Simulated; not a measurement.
# HfB (Fm-3m): settings compared

Aim: see how the results for HfB move with the level of theory and the settings. Levels: LDA, RPBE+D3(BJ)+U, revPBE+U. Tasks: elastic constants, single point, band structure.

All numbers are computed with an electronic-structure code; they aren't measurements. Logs are shortened: lines on timing, memory, paths and dates and some standing lists are left out, and cuts for length are marked.

## Step 1: The crystal as given

The structure is cubic, space group Fm-3m (No. 225). The conventional cell has a = 4.620 Å, b = 4.620 Å, c = 4.620 Å, α = 90.00°, β = 90.00°, γ = 90.00°. Hf (site symmetry m-3m) is surrounded by 6 B at 2.31 Å. Around B (site symmetry m-3m) lie 6 Hf at 2.31 Å.

## Step 2: Elastic constants, LDA, collinear spin, ferromagnetic start

File run.py:

```python
import json

import ase.io
import numpy as np
from ase.calculators.calculator import CalculationFailed, Calculator
from ase.stress import full_3x3_to_voigt_6_stress
from ase.units import GPa

import dft as az

class DftCalculator(Calculator):
    implemented_properties = ["energy", "free_energy", "forces", "stress", "magmom"]

    def calculate(self, atoms, properties, system_changes):
        super().calculate(atoms, properties, system_changes)
        structure = atoms.copy()
        structure.set_constraint()
        structure.set_momenta(None)
        structure.set_masses(None)
        outcome = (
            az.Crystal.from_ase(structure)
            .calculation()
            .basis(xc_grid=2)
            .kpoints(8, 8, 8)
            .functional("lda")
            .pseudopotentials(kind="paw")
            .spin("collinear")
            .scf(tolerance=2e-10)
            .mixing(algorithm="msr1", beta=0.3, ndim=4)
            .occupations(method="methfessel_paxton", width=0.1)
            .forces()
            .stress()
            .run(threads=2)
        )
        if not outcome.report["converged"]:
            raise CalculationFailed("SCF not converged")
        report = outcome.report
        self.results = {
            "free_energy": report["lagrangian_ev"],
            "energy": report["lagrangian_ev"],
            "forces": np.array(report["forces_ev_ang"]),
            "stress": -GPa * full_3x3_to_voigt_6_stress(report["stress_gpa"]),
            "magmom": report["magnetization_mub"],
        }

np.set_printoptions(precision=5, suppress=True, linewidth=110)
atoms = ase.io.read("HfB.xyz")
atoms.set_initial_magnetic_moments([0.5, 0.0])
atoms.calc = DftCalculator()
cell = atoms.cell[:].copy()
pairs = [(0, 0), (1, 1), (2, 2), (1, 2), (0, 2), (0, 1)]
C = np.zeros((6, 6))
for j, (a, b) in enumerate(pairs):
    stress = []
    for e in (0.003, -0.003):
        strain = np.eye(3)
        strain[a, b] += e if a == b else e / 2
        strain[b, a] = strain[a, b]
        atoms.set_cell(cell @ strain, scale_atoms=True)
        stress.append(atoms.get_stress())
    C[:, j] = (stress[0] - stress[1]) / (2 * 0.003) / GPa
print("clamped-ion stress-strain coefficients (GPa, Voigt)", C.round(1), sep="\n")
print(f"Voigt bulk modulus {(C[:3, :3].sum()) / 9:.1f} GPa")
json.dump({"C": C.tolist()}, open("results.json", "w"))
```

File HfB.xyz:

```xyz
2
Lattice="0.0000000000 2.3100000000 2.3100000000 2.3100000000 0.0000000000 2.3100000000 2.3100000000 2.3100000000 0.0000000000" Properties=species:S:1:pos:R:3 pbc="T T T"
Hf     2.3100000000      2.3100000000      2.3100000000
B      0.0000000000      0.0000000000      0.0000000000
```

Potentials or basis: built-in PAW.

Launch:

```console
> python run.py
```

Log:

```text
DeckWarning: basis.ecutwfc = 420 eV, auto-derived from the records' recommended cutoffs: set by Hf (normal level)
PlacementWarning: RAYON_NUM_THREADS=2 ignored (pool sized by the plan → 2); use plan(threads=…)
RunWarning: the starting moments were not kept: the SCF closed with an absolute magnetisation of 1.1e-5 μB, where they sum to 0.5 μB in size (1 site). That is at most 0.1 of that sum. Measured as dr2_m measures the in/out step, that magnetisation stands 1.8e-11 eV from none, at or under the dr2_threshold of 2.0e-10 eV: it is no larger than a step whose dr2_m would equal this threshold. The system may hold no moment; this SCF sho [...]
RunWarning: the starting moments were not kept: the SCF closed with an absolute magnetisation of 8.4e-6 μB, where they sum to 0.5 μB in size (1 site). That is at most 0.1 of that sum. Measured as dr2_m measures the in/out step, that magnetisation stands 1.0e-11 eV from none, at or under the dr2_threshold of 2.0e-10 eV: it is no larger than a step whose dr2_m would equal this threshold. The system may hold no moment; this SCF sho [...]
RunWarning: the starting moments were not kept: the SCF closed with an absolute magnetisation of 8.6e-6 μB, where they sum to 0.5 μB in size (1 site). That is at most 0.1 of that sum. Measured as dr2_m measures the in/out step, that magnetisation stands 1.0e-11 eV from none, at or under the dr2_threshold of 2.0e-10 eV: it is no larger than a step whose dr2_m would equal this threshold. The system may hold no moment; this SCF sho [...]
RunWarning: the starting moments were not kept: the SCF closed with an absolute magnetisation of 1.1e-5 μB, where they sum to 0.5 μB in size (1 site). That is at most 0.1 of that sum. Measured as dr2_m measures the in/out step, that magnetisation stands 1.7e-11 eV from none, at or under the dr2_threshold of 2.0e-10 eV: it is no larger than a step whose dr2_m would equal this threshold. The system may hold no moment; this SCF sho [...]
RunWarning: the starting moments were not kept: the SCF closed with an absolute magnetisation of 8.2e-6 μB, where they sum to 0.5 μB in size (1 site). That is at most 0.1 of that sum. Measured as dr2_m measures the in/out step, that magnetisation stands 9.7e-12 eV from none, at or under the dr2_threshold of 2.0e-10 eV: it is no larger than a step whose dr2_m would equal this threshold. The system may hold no moment; this SCF sho [...]
RunWarning: the starting moments were not kept: the SCF closed with an absolute magnetisation of 7.8e-6 μB, where they sum to 0.5 μB in size (1 site). That is at most 0.1 of that sum. Measured as dr2_m measures the in/out step, that magnetisation stands 8.8e-12 eV from none, at or under the dr2_threshold of 2.0e-10 eV: it is no larger than a step whose dr2_m would equal this threshold. The system may hold no moment; this SCF sho [...]
RunWarning: the starting moments were not kept: the SCF closed with an absolute magnetisation of 8.0e-6 μB, where they sum to 0.5 μB in size (1 site). That is at most 0.1 of that sum. Measured as dr2_m measures the in/out step, that magnetisation stands 9.2e-12 eV from none, at or under the dr2_threshold of 2.0e-10 eV: it is no larger than a step whose dr2_m would equal this threshold. The system may hold no moment; this SCF sho [...]
RunWarning: the starting moments were not kept: the SCF closed with an absolute magnetisation of 8.1e-6 μB, where they sum to 0.5 μB in size (1 site). That is at most 0.1 of that sum. Measured as dr2_m measures the in/out step, that magnetisation stands 9.3e-12 eV from none, at or under the dr2_threshold of 2.0e-10 eV: it is no larger than a step whose dr2_m would equal this threshold. The system may hold no moment; this SCF sho [...]
RunWarning: the starting moments were not kept: the SCF closed with an absolute magnetisation of 1.0e-5 μB, where they sum to 0.5 μB in size (1 site). That is at most 0.1 of that sum. Measured as dr2_m measures the in/out step, that magnetisation stands 1.6e-11 eV from none, at or under the dr2_threshold of 2.0e-10 eV: it is no larger than a step whose dr2_m would equal this threshold. The system may hold no moment; this SCF sho [...]
RunWarning: the starting moments were not kept: the SCF closed with an absolute magnetisation of 7.9e-6 μB, where they sum to 0.5 μB in size (1 site). That is at most 0.1 of that sum. Measured as dr2_m measures the in/out step, that magnetisation stands 9.0e-12 eV from none, at or under the dr2_threshold of 2.0e-10 eV: it is no larger than a step whose dr2_m would equal this threshold. The system may hold no moment; this SCF sho [...]
clamped-ion stress-strain coefficients (GPa, Voigt)
[[587.3  89.6  89.6   0.   -0.    0. ]
 [ 89.6 587.3  89.6   0.   -0.    0. ]
 [ 89.6  89.6 587.3   0.   -0.    0. ]
 [ -0.    0.    0.   19.1   0.   -0. ]
 [  0.    0.    0.    0.   19.1  -0. ]
 [  0.    0.    0.    0.   -0.   19.1]]
Voigt bulk modulus 255.5 GPa
```

Run time: 49 s. Hardware: 2 threads of Arm Neoverse V1, shared host; peak memory 0.5 GiB.

What came out:

```yaml
Clamped-ion_elastic_constants_C11_C12_C44: 587, 90, 19 GPa
Voigt_bulk_modulus: 255 GPa
```

Elastic tensor in Voigt notation (GPa, ions clamped, in the Cartesian axes of the cell as first typed):
```
587  90  90   0   0   0
 90 587  90   0   0   0
 90  90 587   0   0   0
  0   0   0  19   0   0
  0   0   0   0  19   0
  0   0   0   0   0  19
```

Caveat: the starting moments weren't kept. The run has no spin-orbit coupling, so splittings on Hf are missing.

## Step 3: Single point, RPBE+D3(BJ)+U, 12.33 Å³/atom

File input.yaml:

```yaml
crystal:
  lattice:
    - [0.0, 2.31, 2.31]
    - [2.31, 0.0, 2.31]
    - [2.31, 2.31, 0.0]
  atoms:
    - { symbol: Hf, position: [0.5, 0.5, 0.5] }
    - { symbol: B, position: [0.0, 0.0, 0.0] }
hamiltonian:
  xc: rpbe
  pseudopotentials: { kind: paw, source: jth }
  dispersion: d3bj
  hubbard:
    sites: [{ species: Hf, l: d, u_eff: 3.0 }]
    projectors: all-electron-ortho-atomic
kpoints:
  mp_grid: { grid: [10, 10, 10] }
scf:
  occupations: { method: fermi_dirac, width: 0.025 }
output:
  forces: true
  stress: true
  eigenvalues: true
```

Potentials or basis: JTH PAW.

Launch:

```console
> dft run input.yaml --threads 2 --pin off --max-ram 5120MiB --backend cpu --events-out ev --progress --plain --runs-dir out
```

Run time: 3.5 s. Hardware: 2 threads of Arm Neoverse V1, shared host; peak memory 0.44 GiB.

It converged, with:

```yaml
Free_energy: -9644.3870 eV
Pressure: 6.2 GPa
Band_gap_on_the_k_mesh: none (metal or under the smearing width)
```

Caveat: U without spin polarisation on a metal has little footing; pairwise dispersion overbinds metals, which lowers pressure and volume; the U is typed as a test and isn't derived for this compound.

## Step 4: Band structure, revPBE+U, spin-orbit coupling, no magnetisation

File run.py:

```python
import json

import ase.io
import numpy as np

import dft as az

atoms = ase.io.read("POSCAR", format="vasp")

calculation = (
    az.Crystal.from_ase(atoms)
    .calculation()
    .kpoints(10, 10, 10)
    .functional("revpbe")
    .pseudopotentials(kind="nc_fr")
    .hubbard(double_counting="amf")
    .hubbard("Hf", "d", u_eff=1.0)
    .spin("noncollinear", soc=True)
    .scf(extra_bands=6)
    .occupations(method="tetrahedron")
    .band_structure(path=(((0.0, 0.0, 0.0), (0.5, 0.0, 0.5), (0.5, 0.25, 0.75), (0.375, 0.375, 0.75), (0.0, 0.0,
        0.0), (0.5, 0.5, 0.5), (0.625, 0.25, 0.625), (0.5, 0.25, 0.75), (0.5, 0.5, 0.5), (0.375, 0.375, 0.75)),
        ((0.625, 0.25, 0.625), (0.5, 0.0, 0.5))), intervals=14)
    .density()
    .potential()
    .output_files(volumetric_format="npy")
    .electron_localization_function()
    .forces()
    .stress()
)
outcome = calculation.run(threads=2, events_out="events.jsonl")

report = outcome.report
for line in open("events.jsonl"):
    event = json.loads(line)
    if event["event"] == "scf_iter":
        d = event["data"]
        print(f"SCF {d['iter']:3d}  HF = {d['harris_foulkes_ev']:.6f} eV  dr2 = {d['dr2_ev']:.2e} eV")
    elif event["event"] in ("relax_step", "md_step"):
        d = event["data"]
        print(f"{event['event']} {d['step']:3d}  E = {d['lagrangian_ev']:.6f} eV")
np.set_printoptions(precision=5, suppress=True, linewidth=110)
print("converged:", report["converged"], "after", report["n_iterations"], "iterations")
print(f"free energy {report['free_energy_ev']:.6f} eV, Fermi level {report['fermi_energy_ev']:.4f} eV")
for key in ("band_edges_ev", "magnetization_mub", "site_moments_mub", "site_moments_nc_mub", "forces_ev_ang",
                "stress_gpa", "kpoints_frac", "eigenvalues_ev"):
    if report.get(key) is not None:
        print(key, np.array(report[key]), sep="\n")
```

File POSCAR:

```
HfB
1.0
    0.0000000000      2.3100000000      2.3100000000
    2.3100000000      0.0000000000      2.3100000000
    2.3100000000      2.3100000000      0.0000000000
Hf B
1 1
Direct
    0.5000000000      0.5000000000      0.5000000000
    0.0000000000      0.0000000000      0.0000000000
```

Potentials or basis: NC.

Launch:

```console
> python run.py
```

Run time: 27 s. Hardware: 2 threads of Arm Neoverse V1, shared host; peak memory 0.97 GiB.

The run converged. Its results:

```yaml
Free_energy: -1619.5286 eV
Pressure: 32.5 GPa
Band_gap_on_the_k_mesh: none (metal or under the smearing width)
```

Levels at the corners of the path, in eV from the Fermi level:
```
point  band 13  band 14  band 15  band 16  band 17  band 18  band 19  band 20
    Γ     2.19     2.19     2.50     2.50     3.80     3.80     4.03     4.03
    X    -1.01    -1.01     2.16     2.16     2.62     2.62     6.21     6.21
    W    -1.34    -1.34    -1.01    -1.01     5.54     5.54     5.59     5.59
    K    -1.18    -1.18     0.28     0.28     3.18     3.18     6.97     6.97
    Γ     2.19     2.19     2.50     2.50     3.80     3.80     4.03     4.03
    L    -1.46    -1.46    -1.35    -1.35     6.60     6.60     6.65     6.65
    U    -1.18    -1.18     0.28     0.28     3.18     3.18     6.97     6.97
    W    -1.34    -1.34    -1.01    -1.01     5.54     5.54     5.59     5.59
    L    -1.46    -1.46    -1.35    -1.35     6.60     6.60     6.65     6.65
    K    -1.18    -1.18     0.28     0.28     3.18     3.18     6.97     6.97
    U    -1.18    -1.18     0.28     0.28     3.18     3.18     6.97     6.97
    X    -1.01    -1.01     2.16     2.16     2.62     2.62     6.21     6.21
```

Caveat: the potentials were made for another functional, which shifts forces and pressure; the pressure on the cell as given is tens of GPa; U without spin polarisation on a metal has little footing; the U is typed as a test and isn't derived for this compound; with tetrahedron occupations forces and stress needn't match the slope of the energy.
